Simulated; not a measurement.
# TiOF2 (triplet): PBE, r2SCAN, PBE0, B3LYP, wB97M-V over vertical spin and charge gaps, def2-SVP, part 2 of 3

Gaussian basis; def2-SVP, all electrons in the functionals.

### 14 PBE0, charge 0, quintet

File in.yaml:

```yaml
crystal:
  periodic: [false, false, false]
  atoms:
    - {symbol: Ti, position_ang: [0.000000, 0.018675, 0.000000]}
    - {symbol: O, position_ang: [0.000000, 1.873228, 0.000000]}
    - {symbol: F, position_ang: [0.000000, -0.812291, -1.563083]}
    - {symbol: F, position_ang: [0.000000, -0.812291, 1.563083]}
basis:
  gaussian: {orbitals: def2-SVP}
magnetization: {spin_polarized: true, initial_magnetization: 4}
hamiltonian: {xc: {name: PBE0}}
output: {forces: true, orbitals: {seedname: orbitals}}
```

Started as:

```bash
dft run in.yaml --threads 1 --pin off --events-out ev --progress --plain --max-ram 4096MiB --backend cpu
```

Log:

```text
Functional definition: PBE0
  name "PBE0"
  cite "Adamo & Barone, J. Chem. Phys. 110, 6158 (1999) doi:10.1063/1.478522"
  cite "Perdew, Burke & Ernzerhof, Phys. Rev. Lett. 77, 3865 (1996) doi:10.1103/PhysRevLett.77.3865"
  parent pbe
  parameter a = 0.25
  parameter kappa = 0.804
  parameter beta = 0.06672455060314922
  exchange = (1 - a)*pbe_x(kappa = kappa, mu = beta*pi^2/3) + a*exact_x
  correlation = pbe_c(beta = beta)
728 factors; integrals over basis functions are off by at most 1.3e-3 eV
mean field evaluation 1: about -30567.0028 eV, gradient 3.4e1 eV
mean field evaluation 2: about -30506.5308 eV, gradient 1.2e2 eV
mean field evaluation 4: about -30570.9864 eV, gradient 6.5e0 eV
mean field evaluation 8: about -30571.2857 eV, gradient 3.0e-1 eV
mean field evaluation 16: about -30571.2862 eV, gradient 1.5e-3 eV
mean field evaluation 32: about -30571.0214 eV, gradient 4.5e0 eV
mean field -30571.28622375 eV, -1123.4740467606 hartree, gradient 6.5e-6 eV, S^2 6.006073; 3 other end points of the search recorded, 0 dependent functions left out
the calculation of the forces begins
reference -30571.28628409 eV, -1123.4740489783 hartree; 26, 22 occupied and 47, 51 virtual orbitals, 728 factors
Total energy: -30571.28628409 eV, -1123.4740489783 hartree
Atom 0 at     0.000000     0.018675     0.000000 Å, force    -0.000000    -6.815511    -0.000000 eV/Å
Atom 1 at     0.000000     1.873228     0.000000 Å, force     0.000000     6.668343     0.000000 eV/Å
Atom 2 at     0.000000    -0.812291    -1.563083 Å, force     0.000000     0.073584    -0.784017 eV/Å
Atom 3 at     0.000000    -0.812291     1.563083 Å, force     0.000000     0.073584     0.784017 eV/Å
Dipole moment:     0.000000     0.853563     0.000000 e Å
```

Wall time 7.5 s (1 thread of AMD EPYC 7R13, shared host).

From the report: ⟨S²⟩ of the determinant 6.006 (pure quintet: 6.00).

From charge 0, triplet: +118.9 kcal/mol.

### 15 PBE0, charge 1, doublet

in.yaml: that of step 14 with these lines changed.

```diff
@@ -9,4 +9,5 @@
   gaussian: {orbitals: def2-SVP}
-magnetization: {spin_polarized: true, initial_magnetization: 4}
+total_charge: 1
+magnetization: {spin_polarized: true, initial_magnetization: 1}
 hamiltonian: {xc: {name: PBE0}}
-output: {forces: true, orbitals: {seedname: orbitals}}
+output: {orbitals: {seedname: orbitals}}
```

The command is unchanged.

Log, cut to the lines that bear on the results:

```text
Functional definition: PBE0
  name "PBE0"
  cite "Adamo & Barone, J. Chem. Phys. 110, 6158 (1999) doi:10.1063/1.478522"
  cite "Perdew, Burke & Ernzerhof, Phys. Rev. Lett. 77, 3865 (1996) doi:10.1103/PhysRevLett.77.3865"
  parent pbe
[...]
728 factors; integrals over basis functions are off by at most 1.3e-3 eV
[...]
mean field -30567.02598513 eV, -1123.3174858791 hartree, gradient 2.6e-5 eV, S^2 0.783985; 2 other end points of the search recorded, 0 dependent functions left out
reference -30567.02607266 eV, -1123.3174890958 hartree; 24, 23 occupied and 49, 50 virtual orbitals, 728 factors
Total energy: -30567.02607266 eV, -1123.3174890958 hartree
```

It took 5.5 s on 1 thread of AMD EPYC 7R13, shared host.

From the report: ⟨S²⟩ of the determinant 0.784 (pure doublet: 0.75).

From charge 0, triplet: +217.1 kcal/mol.

The fields below are evaluated on a grid from the run's orbitals.

Frontier orbitals at PBE0/def2-SVP (alpha spin), with the share of their density that lies nearest to each atom:

```
orbital  energy (eV)           lies on
   HOMO       -18.40  O2 85 %; Ti1 8 %
   LUMO       -11.68          Ti1 88 %
```

ELF in a plane through or near 4 of the atoms.

Ten even steps from ' ' (0.00) to '@' (0.89):
```
                                                        
                                                        
                          ....                          
                      ::==++++==::                      
                    ::++%%@@@@%%++::                    
                    ::**%%****%%**::                    
                    ::++##++**##++::                    
                    ..--**%%%%**--..                    
                        ::----::                        
          ..::==++::  --%%****%%--  ::====::..          
          ==**%%@@@@++--##==**##--++@@@@%%**==          
        ..++%%@@--==%%++--####--++@@++==@@%%++..        
        ..++%%@@%%%%@@##::    ::##@@%%%%@@%%++..        
          --++##%%%%##++::    --++##%%%%##++--          
          ..::--==----::..    ..::--------::..          
                                                        
                                                        
                                                        
                                                        
                                                        
```
The map spans 8.3 Å across and 8.8 Å up, centred on the molecule. Atoms in the plane (x, y in Å): Ti1 (0.0, 0.0), O2 (0.0, 1.8), F3 (-1.6, -0.9), F4 (1.6, -0.9).

On the surface of density 0.002 e/bohr³ the electrostatic potential runs from 3.81 V near F3 to 14.41 V near Ti1.

The spin density lies nearest to O2 83 %; Ti1 13 % (beta excess).

### 16 PBE0, charge 1, quartet

in.yaml: that of step 15 with these lines changed.

```diff
@@ -10,3 +10,3 @@
 total_charge: 1
-magnetization: {spin_polarized: true, initial_magnetization: 1}
+magnetization: {spin_polarized: true, initial_magnetization: 3}
 hamiltonian: {xc: {name: PBE0}}
```

Same command.

Log, cut to the lines that bear on the results:

```text
Functional definition: PBE0
  name "PBE0"
  cite "Adamo & Barone, J. Chem. Phys. 110, 6158 (1999) doi:10.1063/1.478522"
  cite "Perdew, Burke & Ernzerhof, Phys. Rev. Lett. 77, 3865 (1996) doi:10.1103/PhysRevLett.77.3865"
  parent pbe
[...]
728 factors; integrals over basis functions are off by at most 1.3e-3 eV
[...]
mean field -30564.12588208 eV, -1123.2109090578 hartree, gradient 7.5e-6 eV, S^2 3.755312; 5 other end points of the search recorded, 0 dependent functions left out
reference -30564.12596978 eV, -1123.2109122806 hartree; 25, 22 occupied and 48, 51 virtual orbitals, 728 factors
Total energy: -30564.12596978 eV, -1123.2109122806 hartree
```

Run time: 17 s. Hardware: 1 thread of AMD EPYC 7R13, shared host; peak memory 0.27 GiB.

From the report: ⟨S²⟩ of the determinant 3.755 (pure quartet: 3.75).

From charge 0, triplet: +284.0 kcal/mol.

Orbitals, density, ELF and potential are computed afterwards from the orbital file.

Frontier orbitals at PBE0/def2-SVP (alpha spin), with the share of their density that lies nearest to each atom:

```
orbital  energy (eV)                 lies on
 HOMO-1       -17.56  F3, F4 about 49 % each
   HOMO       -13.94                Ti1 85 %
   LUMO        -9.71                Ti1 87 %
```

ELF in a plane through or near 4 of the atoms.

Ten even steps from ' ' (0.00) to '@' (0.93):
```
                                                        
                                                        
                        ..::::..                        
                    ..--++####++--..                    
                    --**@@@@@@@@**::                    
                    --**%%****%%**--                    
                  ..--**%%++**%%**--..                  
                    ..==**%%%%**==..                    
                        ..::::..                        
          ..::==++--  --%%****%%--  ::++==::..          
          --**%%%%%%++--**==++**::++%%%%%%**--          
        ..++%%%%::--%%==::++++::==%%++--%%%%++..        
        ..++%%@@####%%**::    ::##%%%%%%@@%%++..        
          --++##%%%%##++::    ::++##%%%%##++--          
          ..::--------::..    ..::--------::..          
                                                        
                                                        
                                                        
                                                        
                                                        
```
The map spans 8.3 Å across and 8.8 Å up, centred on the molecule. Atoms in the plane (x, y in Å): Ti1 (0.0, 0.0), O2 (0.0, 1.8), F3 (-1.6, -0.9), F4 (1.6, -0.9).

log10 of the density (e/Å³) in the same plane.

Ten even steps from ' ' (-4.0) to '@' (1.2):
```
                                                        
                        ........                        
                    ..::--------::..                    
                ..::--====++++====--::..                
              ..::--++**########**==--::..              
              ..--==++##%%@@@@%%**++==--..              
            ..::--==++##%%@@@@%%##++==--::..            
            ..::--==++**##%%%%##**++==--::..            
          ::--======++**########**++======--::          
        ::====++++****##%%@@@@%%##****++++====::        
      ::--++**##%%%%####%%@@@@%%####%%%%##**++--::      
    ..::==**##%%@@@@%%####%%######%%@@@@%%##**==::      
    ..::==**##%%@@@@%%##********##%%@@@@%%##**==::      
      ::--++**########**++====++**########**++--::      
        ::--==++++++++====----====++++++++==--::        
          ..::--------::::::::::::--------::..          
                                                        
                                                        
                                                        
                                                        
```
The map spans 8.3 Å across and 8.8 Å up, centred on the molecule. Atoms in the plane (x, y in Å): Ti1 (0.0, 0.0), O2 (0.0, 1.8), F3 (-1.6, -0.9), F4 (1.6, -0.9).

On the surface of density 0.002 e/bohr³ the electrostatic potential runs from 3.10 V near F3 to 13.30 V near Ti1.

The spin density lies nearest to O2 65 %; Ti1 31 %.

### 17 B3LYP, charge 0, triplet

in.yaml: that of step 16 with these lines changed.

```diff
@@ -9,5 +9,3 @@
   gaussian: {orbitals: def2-SVP}
-total_charge: 1
-magnetization: {spin_polarized: true, initial_magnetization: 3}
-hamiltonian: {xc: {name: PBE0}}
-output: {orbitals: {seedname: orbitals}}
+magnetization: {spin_polarized: true, initial_magnetization: 2}
+hamiltonian: {xc: {name: B3LYP}}
```

Same command.

Log, cut to the lines that bear on the results:

```text
Functional definition: B3LYP
  name "B3LYP"
  cite "Stephens, Devlin, Chabalowski & Frisch, J. Phys. Chem. 98, 11623 (1994) doi:10.1021/j100096a001"
  cite "Becke, Phys. Rev. A 38, 3098 (1988) doi:10.1103/PhysRevA.38.3098"
  cite "Lee, Yang & Parr, Phys. Rev. B 37, 785 (1988) doi:10.1103/PhysRevB.37.785"
  cite "Vosko, Wilk & Nusair, Can. J. Phys. 58, 1200 (1980) doi:10.1139/p80-159"
[...]
728 factors; integrals over basis functions are off by at most 1.3e-3 eV
[...]
mean field -30589.72099954 eV, -1124.1515122755 hartree, gradient 7.5e-6 eV, S^2 2.003209; 3 other end points of the search recorded, 0 dependent functions left out
reference -30589.72130773 eV, -1124.1515236014 hartree; 25, 23 occupied and 48, 50 virtual orbitals, 728 factors
Total energy: -30589.72130773 eV, -1124.1515236014 hartree
```

Run time: 6.5 s. Hardware: 1 thread of AMD EPYC 7R13, shared host.

From the report: ⟨S²⟩ of the determinant 2.003 (pure triplet: 2.00).

### 18 B3LYP, charge 0, singlet

in.yaml: that of step 17 with these lines changed.

```diff
@@ -9,3 +9,3 @@
   gaussian: {orbitals: def2-SVP}
-magnetization: {spin_polarized: true, initial_magnetization: 2}
+magnetization: {spin_polarized: true, initial_magnetization: 0}
 hamiltonian: {xc: {name: B3LYP}}
```

Same command.

Log, cut to the lines that bear on the results:

```text
Functional definition: B3LYP
  name "B3LYP"
  cite "Stephens, Devlin, Chabalowski & Frisch, J. Phys. Chem. 98, 11623 (1994) doi:10.1021/j100096a001"
  cite "Becke, Phys. Rev. A 38, 3098 (1988) doi:10.1103/PhysRevA.38.3098"
  cite "Lee, Yang & Parr, Phys. Rev. B 37, 785 (1988) doi:10.1103/PhysRevB.37.785"
  cite "Vosko, Wilk & Nusair, Can. J. Phys. 58, 1200 (1980) doi:10.1139/p80-159"
[...]
728 factors; integrals over basis functions are off by at most 1.3e-3 eV
[...]
mean field -30590.92119692 eV, -1124.1956187158 hartree, gradient 1.5e-5 eV, S^2 0.000000; 3 other end points of the search recorded, 0 dependent functions left out
reference -30590.92149979 eV, -1124.1956298461 hartree; 24, 24 occupied and 49, 49 virtual orbitals, 728 factors
Total energy: -30590.92149979 eV, -1124.1956298461 hartree
```

Run time: 5.5 s. Hardware: 1 thread of AMD EPYC 7R13, shared host.

From the report: ⟨S²⟩ of the determinant 0.000 (pure singlet: 0.00).

From charge 0, triplet: -27.7 kcal/mol.

### 19 B3LYP, charge 0, quintet

in.yaml: that of step 18 with these lines changed.

```diff
@@ -9,3 +9,3 @@
   gaussian: {orbitals: def2-SVP}
-magnetization: {spin_polarized: true, initial_magnetization: 0}
+magnetization: {spin_polarized: true, initial_magnetization: 4}
 hamiltonian: {xc: {name: B3LYP}}
```

Launched as before.

Log, cut to the lines that bear on the results:

```text
Functional definition: B3LYP
  name "B3LYP"
  cite "Stephens, Devlin, Chabalowski & Frisch, J. Phys. Chem. 98, 11623 (1994) doi:10.1021/j100096a001"
  cite "Becke, Phys. Rev. A 38, 3098 (1988) doi:10.1103/PhysRevA.38.3098"
  cite "Lee, Yang & Parr, Phys. Rev. B 37, 785 (1988) doi:10.1103/PhysRevB.37.785"
  cite "Vosko, Wilk & Nusair, Can. J. Phys. 58, 1200 (1980) doi:10.1139/p80-159"
[...]
728 factors; integrals over basis functions are off by at most 1.3e-3 eV
[...]
mean field -30584.41829693 eV, -1123.9566415491 hartree, gradient 1.1e-5 eV, S^2 6.006278; 6 other end points of the search recorded, 0 dependent functions left out
reference -30584.41858229 eV, -1123.9566520357 hartree; 26, 22 occupied and 47, 51 virtual orbitals, 728 factors
Total energy: -30584.41858229 eV, -1123.9566520357 hartree
```

Wall time 13 s (1 thread of AMD EPYC 7R13, shared host).

From the report: ⟨S²⟩ of the determinant 6.006 (pure quintet: 6.00).

From charge 0, triplet: +122.3 kcal/mol.

### 20 B3LYP, charge 1, doublet

in.yaml: that of step 19 with these lines changed.

```diff
@@ -9,3 +9,4 @@
   gaussian: {orbitals: def2-SVP}
-magnetization: {spin_polarized: true, initial_magnetization: 4}
+total_charge: 1
+magnetization: {spin_polarized: true, initial_magnetization: 1}
 hamiltonian: {xc: {name: B3LYP}}
```

The command is unchanged.

Log, cut to the lines that bear on the results:

```text
Functional definition: B3LYP
  name "B3LYP"
  cite "Stephens, Devlin, Chabalowski & Frisch, J. Phys. Chem. 98, 11623 (1994) doi:10.1021/j100096a001"
  cite "Becke, Phys. Rev. A 38, 3098 (1988) doi:10.1103/PhysRevA.38.3098"
  cite "Lee, Yang & Parr, Phys. Rev. B 37, 785 (1988) doi:10.1103/PhysRevB.37.785"
  cite "Vosko, Wilk & Nusair, Can. J. Phys. 58, 1200 (1980) doi:10.1139/p80-159"
[...]
728 factors; integrals over basis functions are off by at most 1.3e-3 eV
[...]
mean field -30580.36687525 eV, -1123.8077545485 hartree, gradient 2.1e-5 eV, S^2 0.778548; 2 other end points of the search recorded, 0 dependent functions left out
reference -30580.36720084 eV, -1123.8077665136 hartree; 24, 23 occupied and 49, 50 virtual orbitals, 728 factors
Total energy: -30580.36720084 eV, -1123.8077665136 hartree
```

It took 3.9 s on 1 thread of AMD EPYC 7R13, shared host; peak memory 0.27 GiB.

From the report: ⟨S²⟩ of the determinant 0.779 (pure doublet: 0.75).

From charge 0, triplet: +215.7 kcal/mol.

### 21 B3LYP, charge 1, quartet

in.yaml: that of step 20 with these lines changed.

```diff
@@ -10,3 +10,3 @@
 total_charge: 1
-magnetization: {spin_polarized: true, initial_magnetization: 1}
+magnetization: {spin_polarized: true, initial_magnetization: 3}
 hamiltonian: {xc: {name: B3LYP}}
```

Launched as before.

Log, cut to the lines that bear on the results:

```text
Functional definition: B3LYP
  name "B3LYP"
  cite "Stephens, Devlin, Chabalowski & Frisch, J. Phys. Chem. 98, 11623 (1994) doi:10.1021/j100096a001"
  cite "Becke, Phys. Rev. A 38, 3098 (1988) doi:10.1103/PhysRevA.38.3098"
  cite "Lee, Yang & Parr, Phys. Rev. B 37, 785 (1988) doi:10.1103/PhysRevB.37.785"
  cite "Vosko, Wilk & Nusair, Can. J. Phys. 58, 1200 (1980) doi:10.1139/p80-159"
[...]
728 factors; integrals over basis functions are off by at most 1.3e-3 eV
[...]
mean field -30577.25914402 eV, -1123.6935475321 hartree, gradient 6.8e-6 eV, S^2 3.756147; 16 other end points of the search recorded, 0 dependent functions left out
reference -30577.25947641 eV, -1123.6935597472 hartree; 25, 22 occupied and 48, 51 virtual orbitals, 728 factors
Total energy: -30577.25947641 eV, -1123.6935597472 hartree
```

It took 46 s on 1 thread of AMD EPYC 7R13, shared host; peak memory 0.27 GiB.

From the report: ⟨S²⟩ of the determinant 3.756 (pure quartet: 3.75).

From charge 0, triplet: +287.4 kcal/mol.

### 22 wB97M-V, charge 0, triplet

in.yaml: that of step 21 with these lines changed.

```diff
@@ -9,4 +9,4 @@
   gaussian: {orbitals: def2-SVP}
-total_charge: 1
-magnetization: {spin_polarized: true, initial_magnetization: 3}
-hamiltonian: {xc: {name: B3LYP}}
+magnetization: {spin_polarized: true, initial_magnetization: 2}
+hamiltonian: {xc: {name: wB97M-V}}
+output: {forces: true, orbitals: {seedname: orbitals}}
```

Same command.

Log:

```text
Functional definition: wB97M-V
  name "wB97M-V"
  cite "Mardirossian & Head-Gordon, J. Chem. Phys. 144, 214110 (2016) doi:10.1063/1.4952647"
  cite "Becke, J. Chem. Phys. 107, 8554 (1997) doi:10.1063/1.475007"
  cite "Vydrov & Van Voorhis, J. Chem. Phys. 133, 244103 (2010) doi:10.1063/1.3521275"
  # Of w^i u^j: cxij and so on, Table III.
  parameter omega = 0.3/bohr
  parameter cx = 0.15
  parameter cx01 = 1.007
  parameter cx10 = 0.259
  parameter css00 = 0.443
  parameter css04 = -1.437
  parameter css10 = -4.535
  parameter css20 = -3.390
  parameter css43 = 4.278
  parameter cos00 = 1.000
  parameter cos10 = 1.358
  parameter cos20 = 2.924
  parameter cos21 = -8.812
  parameter cos60 = -1.390
  parameter cos61 = 9.142
  parameter b = 6.0
  parameter c = 0.01
  gx(w, u) = 1 - cx + cx01*u + cx10*w
  gss(w, u) = css00 + css04*u^4 + css10*w + css20*w^2 + css43*w^4*u^3
  gos(w, u) = cos00 + cos10*w + (cos20 + cos21*u)*w^2 + (cos60 + cos61*u)*w^6
  exchange = spin_sum(e_x_unif_sr(omega)*gx(b97_w, b97_u_x)) + cx*exact_x_sr(omega) + exact_x_lr(omega)
  correlation = spin_sum(e_c_pw_mod_same_spin*gss(b97_w, b97_u_same))
      + integral(e_c_pw_mod_opposite_spin*gos(b97_w_opposite, b97_u_opposite)) + vv10(b, c)
728 factors; integrals over basis functions are off by at most 1.3e-3 eV
132 factors; integrals over basis functions are off by at most 2.9e-4 eV
mean field evaluation 1: about -30576.0710 eV, gradient 4.4e1 eV
mean field evaluation 2: about -30504.5745 eV, gradient 1.7e2 eV
mean field evaluation 4: about -30585.4067 eV, gradient 5.0e0 eV
mean field evaluation 8: about -30585.6608 eV, gradient 5.5e-1 eV
mean field evaluation 16: about -30585.6634 eV, gradient 3.1e-3 eV
mean field evaluation 32: about -30585.6634 eV, gradient 1.6e-6 eV
mean field -30585.66343994 eV, -1124.0023997105 hartree, gradient 1.6e-6 eV, S^2 2.003730; 3 other end points of the search recorded, 0 dependent functions left out
the calculation of the forces begins
reference -30585.66354381 eV, -1124.0024035275 hartree; 25, 23 occupied and 48, 50 virtual orbitals, 728 factors
Total energy: -30585.66354381 eV, -1124.0024035275 hartree
Atom 0 at     0.000000     0.018675     0.000000 Å, force    -0.000000    -0.158882     0.000000 eV/Å
Atom 1 at     0.000000     1.873228     0.000000 Å, force     0.000000    -0.197219    -0.000000 eV/Å
Atom 2 at     0.000000    -0.812291    -1.563083 Å, force    -0.000000     0.178050     0.332358 eV/Å
Atom 3 at     0.000000    -0.812291     1.563083 Å, force     0.000000     0.178050    -0.332358 eV/Å
Dipole moment:     0.000000    -0.049106     0.000000 e Å
```

Run time: 29 s. Hardware: 1 thread of AMD EPYC 7R13, shared host; peak memory 0.42 GiB.

From the report: ⟨S²⟩ of the determinant 2.004 (pure triplet: 2.00).

### 23 wB97M-V, charge 0, singlet

in.yaml: that of step 22 with these lines changed.

```diff
@@ -9,4 +9,4 @@
   gaussian: {orbitals: def2-SVP}
-magnetization: {spin_polarized: true, initial_magnetization: 2}
+magnetization: {spin_polarized: true, initial_magnetization: 0}
 hamiltonian: {xc: {name: wB97M-V}}
-output: {forces: true, orbitals: {seedname: orbitals}}
+output: {orbitals: {seedname: orbitals}}
```

Launched as before.

Log, cut to the lines that bear on the results:

```text
Functional definition: wB97M-V
  name "wB97M-V"
  cite "Mardirossian & Head-Gordon, J. Chem. Phys. 144, 214110 (2016) doi:10.1063/1.4952647"
  cite "Becke, J. Chem. Phys. 107, 8554 (1997) doi:10.1063/1.475007"
  cite "Vydrov & Van Voorhis, J. Chem. Phys. 133, 244103 (2010) doi:10.1063/1.3521275"
  # Of w^i u^j: cxij and so on, Table III.
[...]
  gx(w, u) = 1 - cx + cx01*u + cx10*w
[...]
728 factors; integrals over basis functions are off by at most 1.3e-3 eV
132 factors; integrals over basis functions are off by at most 2.9e-4 eV
[...]
mean field -30586.65816999 eV, -1124.0389553655 hartree, gradient 3.6e-6 eV, S^2 0.000000; 2 other end points of the search recorded, 0 dependent functions left out
reference -30586.65826533 eV, -1124.0389588692 hartree; 24, 24 occupied and 49, 49 virtual orbitals, 728 factors
Total energy: -30586.65826533 eV, -1124.0389588692 hartree
```

Wall time 24 s (1 thread of AMD EPYC 7R13, shared host); peak memory 0.42 GiB.

From the report: ⟨S²⟩ of the determinant 0.000 (pure singlet: 0.00).

From charge 0, triplet: -22.9 kcal/mol.

(Continued in part 3 of 3.)
